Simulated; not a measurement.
# FeSb2 (Pnnm): band structure from a Python script

A script is to give a band structure; the system is FeSb2 (Pnnm).

Computed with the Python package of the program. Level of theory: DFT LDA, plane waves, PAW.

**What is known from experiment.**

Infrared reflectance on single crystals, analysed by Kramers–Kronig transformation, gives seven transverse optical modes at the zone centre, with positions good to about 1% [1]. At 5 K the B1u mode lies at 195.1 cm⁻¹, the B2u modes at 110.2, 236.5 and 276.9 cm⁻¹, and the B3u modes at 123.4, 251.2 and 266.4 cm⁻¹ [1]. At 295 K the same modes, in the same order, are at 191.0; 106.3, 231.0 and 269.1; and 120.8, 242.9 and 253.7 cm⁻¹ [1]. A static harmonic calculation is better set against the 5 K positions, since warming to room temperature lowers the modes by about 2 to 5%; a possible weak structural distortion below about 100 K may, however, affect the B3u (a-axis) modes.

The low-temperature optical conductivity for light polarized along b was fitted with a one-dimensional semiconductor line shape plus Lorentzian oscillators, giving 2Δ = 614 cm⁻¹; the authors take the fit as clear evidence of one-dimensional optical behaviour [1]. This gap depends on the model used to read the spectrum. A separate Lorentz fit to data at 10 K with light polarized along c places interband oscillators at 0.23 and 2.4 eV, with damping of 0.27 and 2 eV [5]. These energies are centres of very broad bands, not absorption onsets.

The Drude part of the optical conductivity, fitted to an Arrhenius law between 75 and 295 K, gives transport gaps of 20.6 ± 2 meV along a, 19.5 ± 2 meV along b and 24.8 ± 2 meV along c [1]. They are far smaller than 2Δ, as would be expected if the smallest gap is indirect. Activation energies and band gaps can also differ by a factor of two, according to the convention used in the exponent.

Inelastic neutron scattering on four co-aligned, flux-grown crystals at 4.1 K finds phonon groups at 19.4 ± 0.3, 24.0 ± 0.5, 29.7 ± 0.3 and 34.7 ± 0.3 meV at the zone-centre point Q = (0, 4, 0) [2]. At Q = (0, 0, 2.5), on the zone boundary, they lie at 16.5 ± 0.2, 19.7 ± 0.2, 23.8 ± 0.3 and 30.2 ± 0.2 meV, the lowest two being broadened peaks that probably contain several modes [2]. Neutrons also detect modes that are infrared-inactive, so the zone-centre groups need not match the infrared lines one to one. Constant-energy scans through the longitudinal phonon near (0, 0, 2) give a velocity of 57.0 ± 0.3 meV per reciprocal lattice unit at 6 K [2].

Thermopower reaches −17.5 mV/K near 10 K in a self-flux-grown crystal [3]. The peak is strongly sample dependent, so it is not a fixed property of the ideal crystal.

Magnetometry on flux-grown crystals classes undoped FeSb₂ as a Pauli paramagnet without magnetic order; electron doping closes the gap and leads to itinerant ferromagnetism [4].

X-ray pair distribution function refinement gives a = 5.836, b = 6.572 and c = 3.221 Å for crystallites of about 8 nm, a minority phase in an annealed Fe–Sb film [6]. These are doubtful as bulk constants: b and c exceed the usual bulk values by roughly 0.5 to 1%.

Sources

[1] "Unusual electronic and vibrational properties in the colossal thermopower material FeSb$_2$" (2018, arXiv:1808.04786)
[2] "Absence of localized-spin magnetism in the narrow-gap semiconductor FeSb2" (2009, arXiv:0911.5699)
[3] "Highly Dispersive Electron Relaxation and Colossal Thermoelectricity in the Correlated Semiconductor FeSb$_2$" (2013, arXiv:1309.3048)
[4] "Crystal growth and metallic ferromagnetism induced by electron doping in FeSb$_2$" (2020, arXiv:2011.10343)
[5] "Strong electron correlations in FeSb2: An optical investigation and comparison with RuSb2" (2010, arXiv:1012.3322)
[6] "Demonstration of thin film pair distribution function analysis (tfPDF) for the study of local structure in amorphous and crystalline thin films" (2015, doi:10.1107/S2052252515012221)

The runs below aren't set against these values.

## (1) The structure

It takes space group Pnnm (No. 58, orthorhombic). Conventional cell: a = 5.823 Å, b = 6.523 Å, c = 3.194 Å, α = 90.00°, β = 90.00°, γ = 90.00°. Fe (site symmetry 2/m) has 6 Sb at 2.57 to 2.59 Å as nearest neighbours. Around Sb (site symmetry m) lie 3 Fe at 2.57 to 2.59 Å and 1 Sb at 2.88 Å.

The script reads fesb2.xyz:

```xyz
6
Lattice="5.823 0.0 0.0 0.0 6.523 0.0 0.0 0.0 3.194" Properties=species:S:1:pos:R:3:initial_magmoms:R:1 pbc="T T T"
Fe    0.00000000    0.00000000    0.00000000  2.40
Fe    2.91150000    3.26150000    1.59700000 -2.40
Sb    1.09588860    4.19885510    0.00000000  0.00
Sb    4.72711140    2.32414490    0.00000000  0.00
Sb    4.00738860    5.58564490    1.59700000  0.00
Sb    1.81561140    0.93735510    1.59700000  0.00
```

## (2) The code

Contents of bands.py:

```python
"""Bands of FeSb2 along a path through the zone."""

import json
import warnings

import dft as az
import numpy as np


def main() -> None:
    warnings.simplefilter("ignore", az.DeckWarning)

    crystal = az.Crystal.from_extxyz("fesb2.xyz")

    # vertices of the path, as fractions of the reciprocal vectors
    path = [
        ("G", (0.0, 0.0, 0.0)),
        ("X", (0.5, 0.0, 0.0)),
        ("S", (0.5, 0.5, 0.0)),
        ("Y", (0.0, 0.5, 0.0)),
        ("G", (0.0, 0.0, 0.0)),
        ("Z", (0.0, 0.0, 0.5)),
        ("U", (0.5, 0.0, 0.5)),
        ("R", (0.5, 0.5, 0.5)),
    ]
    calculation = (
        crystal.calculation()
        .functional(az.Functional.LDA)
        .basis(630)
        .accuracy("low")
        .kpoints(5, 4, 8, shift=0.5)
        .occupations("methfessel_paxton", width=0.1)
        .spin(az.SpinTreatment.COLLINEAR)
        .band_structure([point for _, point in path], intervals=10)
        .scf(extra_bands=8)
    )
    outcome = calculation.run(threads=1)
    r = outcome.report

    for key in ("converged", "n_iterations", "n_electrons", "n_kpoints", "n_pw", "n_symmetry_ops", "free_energy_ev", "fermi_energy_ev"):
        print(f"{key:18s} {r[key]}")

    print("site moments (muB):", [round(m, 2) for m in r["site_moments_mub"]])
    print("electrons up, down:", [round(n, 3) for n in r["spin_occupation_sums"]])

    keep = ["free_energy_ev", "energy_sigma0_ev", "fermi_energy_ev", "n_iterations", "converged", "magnetization_mub", "n_kpoints"]
    with open("fesb2.json", "w") as handle:
        json.dump({key: r[key] for key in keep}, handle, indent=1)

    bands = outcome.band_structure()
    fermi = bands.fermi_energy_ev
    print(f"zero of the bands: {fermi:.3f} eV, the Fermi level found on the SCF mesh")
    for spin, channel in enumerate(bands.channels):
        print("channel", spin, "- computed levels within 6 eV of the Fermi level")
        for i, (label, _) in enumerate(path):
            levels = channel.eigenvalues_ev[i * 10] - fermi
            print(f"  {label:3s}", " ".join(f"{e:7.3f}" for e in levels if abs(e) < 6))


if __name__ == "__main__":
    main()
```

## (3) What the engine is handed

The engine receives this input:

```yaml
crystal:
  lattice:
    - [5.823, 0.0, 0.0]
    - [0.0, 6.523, 0.0]
    - [0.0, 0.0, 3.194]
  atoms:
    - { symbol: Fe, position: [0.0, 0.0, 0.0], spin: 2.4 }
    - { symbol: Fe, position: [0.5, 0.5, 0.5], spin: -2.4 }
    - { symbol: Sb, position: [0.1882, 0.6437, 0.0], spin: 0.0 }
    - { symbol: Sb, position: [0.8118, 0.3563, 0.0], spin: 0.0 }
    - { symbol: Sb, position: [0.6881999999999999, 0.8563000000000001, 0.5], spin: 0.0 }
    - { symbol: Sb, position: [0.3118, 0.1437, 0.5], spin: 0.0 }
accuracy: low
basis:
  ecutwfc: 630.0
kpoints:
  mp_grid:
    grid: [5, 4, 8]
    shift: [0.5, 0.5, 0.5]
  band_path:
    path:
      - [0.0, 0.0, 0.0]
      - [0.5, 0.0, 0.0]
      - [0.5, 0.5, 0.0]
      - [0.0, 0.5, 0.0]
      - [0.0, 0.0, 0.0]
      - [0.0, 0.0, 0.5]
      - [0.5, 0.0, 0.5]
      - [0.5, 0.5, 0.5]
    npoints: 10
hamiltonian:
  xc: lda
magnetization:
  spin_polarized: true
scf:
  n_extra_bands: 8
  occupations:
    method: methfessel_paxton
    width: 0.1
```

## (4) Launch

Started as:

```
$ python bands.py
```

Log:

```text
RunWarning: the run takes no state from an SCF towards Hund's moment on open shells that bore less, with the run's symmetry operations kept: did not converge after 80 iterations: dr2 = 3.59e-4 (threshold 1.00e-7), under the density mixer `msr1`, which [...]
RunWarning: the starting moments were not kept: the SCF closed with an absolute magnetisation of 1.5e-5 μB, where they sum to 4.8 μB in size (2 sites). That is at most 0.1 of that sum. Measured as dr2_m measures the in/out step, that magnetisation stands [...]
converged          True
n_iterations       24
n_electrons        92.0
n_kpoints          40
n_pw               4369
n_symmetry_ops     4
free_energy_ev     -34183.75638026067
fermi_energy_ev    13.135504516220982
site moments (muB): [0.0, -0.0, 0.0, 0.0, -0.0, -0.0]
electrons up, down: [46.0, 46.0]
zero of the bands: 13.136 eV, the Fermi level found on the SCF mesh
channel 0 - computed levels within 6 eV of the Fermi level
  G    -5.721  -4.647  -3.500  -2.829  -2.778  -2.003  -1.350  -1.066  -1.055  -1.016  -0.515  -0.276  -0.240  -0.167   1.114   2.114   3.908   4.182   4.433   4.819   5.906   5.918
  X    -5.576  -5.576  -2.240  -2.240  -1.847  -1.847  -1.100  -1.100  -0.978  -0.978  -0.389  -0.389  -0.302  -0.302   2.711   2.711   3.391   3.391   3.718   3.718   5.480   5.480
  S    -3.867  -3.867  -2.758  -2.758  -1.624  -1.624  -1.134  -1.134  -1.112  -1.112  -0.901  -0.901  -0.258  -0.258   1.013   1.013   3.274   3.274   4.298   4.298   4.588   4.588
  Y    -5.177  -5.177  -3.174  -3.174  -1.930  -1.930  -1.205  -1.205  -1.039  -1.039  -0.329  -0.329  -0.171  -0.171   2.075   2.075   2.577   2.577   3.235   3.235
  G    -5.721  -4.647  -3.500  -2.829  -2.778  -2.003  -1.350  -1.066  -1.055  -1.016  -0.515  -0.276  -0.240  -0.167   1.114   2.114   3.908   4.182   4.433   4.819   5.906   5.918
  Z    -4.749  -4.749  -3.759  -3.759  -2.423  -2.423  -2.105  -2.105  -1.947  -1.947  -0.856  -0.856  -0.279  -0.279   0.196   0.196   1.443   1.443   1.953   1.953   2.831   2.831
  U    -4.405  -4.405  -4.359  -4.359  -2.717  -2.717  -2.334  -2.334  -1.824  -1.824  -0.765  -0.765  -0.348  -0.348   0.311   0.311   1.270   1.270   3.523   3.523   3.711   3.711
  R    -5.138  -5.138  -4.966  -4.966  -2.097  -2.097  -1.953  -1.953  -0.958  -0.958  -0.766  -0.766   0.128   0.128   0.177   0.177   2.131   2.131   2.874   2.874   3.315   3.315
channel 1 - computed levels within 6 eV of the Fermi level
  G    -5.721  -4.647  -3.500  -2.829  -2.778  -2.003  -1.350  -1.066  -1.055  -1.016  -0.515  -0.276  -0.240  -0.167   1.114   2.114   3.908   4.182   4.433   4.819   5.906   5.918
  X    -5.576  -5.576  -2.240  -2.240  -1.847  -1.847  -1.100  -1.100  -0.978  -0.978  -0.389  -0.389  -0.302  -0.302   2.711   2.711   3.391   3.391   3.718   3.718   5.480   5.480
  S    -3.867  -3.867  -2.758  -2.758  -1.624  -1.624  -1.134  -1.134  -1.112  -1.112  -0.901  -0.901  -0.258  -0.258   1.013   1.013   3.274   3.275   4.298   4.298   4.588   4.588
  Y    -5.177  -5.177  -3.174  -3.174  -1.930  -1.930  -1.205  -1.205  -1.039  -1.039  -0.329  -0.329  -0.171  -0.171   2.075   2.075   2.577   2.577   3.235   3.235
  G    -5.721  -4.647  -3.500  -2.829  -2.778  -2.003  -1.350  -1.066  -1.055  -1.016  -0.515  -0.276  -0.240  -0.167   1.114   2.114   3.908   4.182   4.433   4.819   5.906   5.918
  Z    -4.749  -4.749  -3.759  -3.759  -2.423  -2.423  -2.105  -2.105  -1.947  -1.947  -0.856  -0.856  -0.279  -0.279   0.196   0.196   1.443   1.443   1.953   1.953   2.831   2.831
  U    -4.405  -4.405  -4.359  -4.359  -2.717  -2.717  -2.334  -2.334  -1.824  -1.824  -0.765  -0.765  -0.348  -0.348   0.311   0.311   1.270   1.270   3.523   3.523   3.711   3.711
  R    -5.138  -5.138  -4.966  -4.966  -2.097  -2.097  -1.953  -1.953  -0.958  -0.958  -0.766  -0.766   0.128   0.128   0.177   0.177   2.131   2.131   2.874   2.874   3.315   3.315
```

(Warnings from the package without file and line, shortened.)

Wall time 23 min (1 thread of Arm Neoverse V1, shared host); peak memory 2.3 GiB.

File fesb2.json afterwards:

```json
{
 "free_energy_ev": -34183.75638026067,
 "energy_sigma0_ev": -34183.757754471444,
 "fermi_energy_ev": 13.135504516220982,
 "n_iterations": 24,
 "converged": true,
 "magnetization_mub": 1.0813830186862106e-07,
 "n_kpoints": 40
}
```

## (5) What the engine kept of the run

The report of the run holds:

```
             item         value
SCF cycles in all           120
  k-points solved            40
      plane waves          4369
            bands            54
valence electrons            92
 free energy (eV)  -34183.75638
 Fermi level (eV)        13.136
```

## (6) What came out

| quantity | value |
| --- | --- |
| free energy | -34183.7564 eV (-5697.2927 eV/atom) |
| moment, net / absolute | 0.00 / 0.00 μB per cell |

What this shows: The starting moments died away: the state reached is non-magnetic. Reading the output:
- The SCF didn't keep the moments it started from (some shrank, vanished or turned); what is printed is the state reached.
- Cold and Methfessel-Paxton smearing aren't meant for a gap as narrow as their width.
- Only differences from the Fermi energy are physical; the zero of the scale is a convention. The starting moments were not kept in at least one run, so it stands on a weaker or other magnetic state than the one typed.
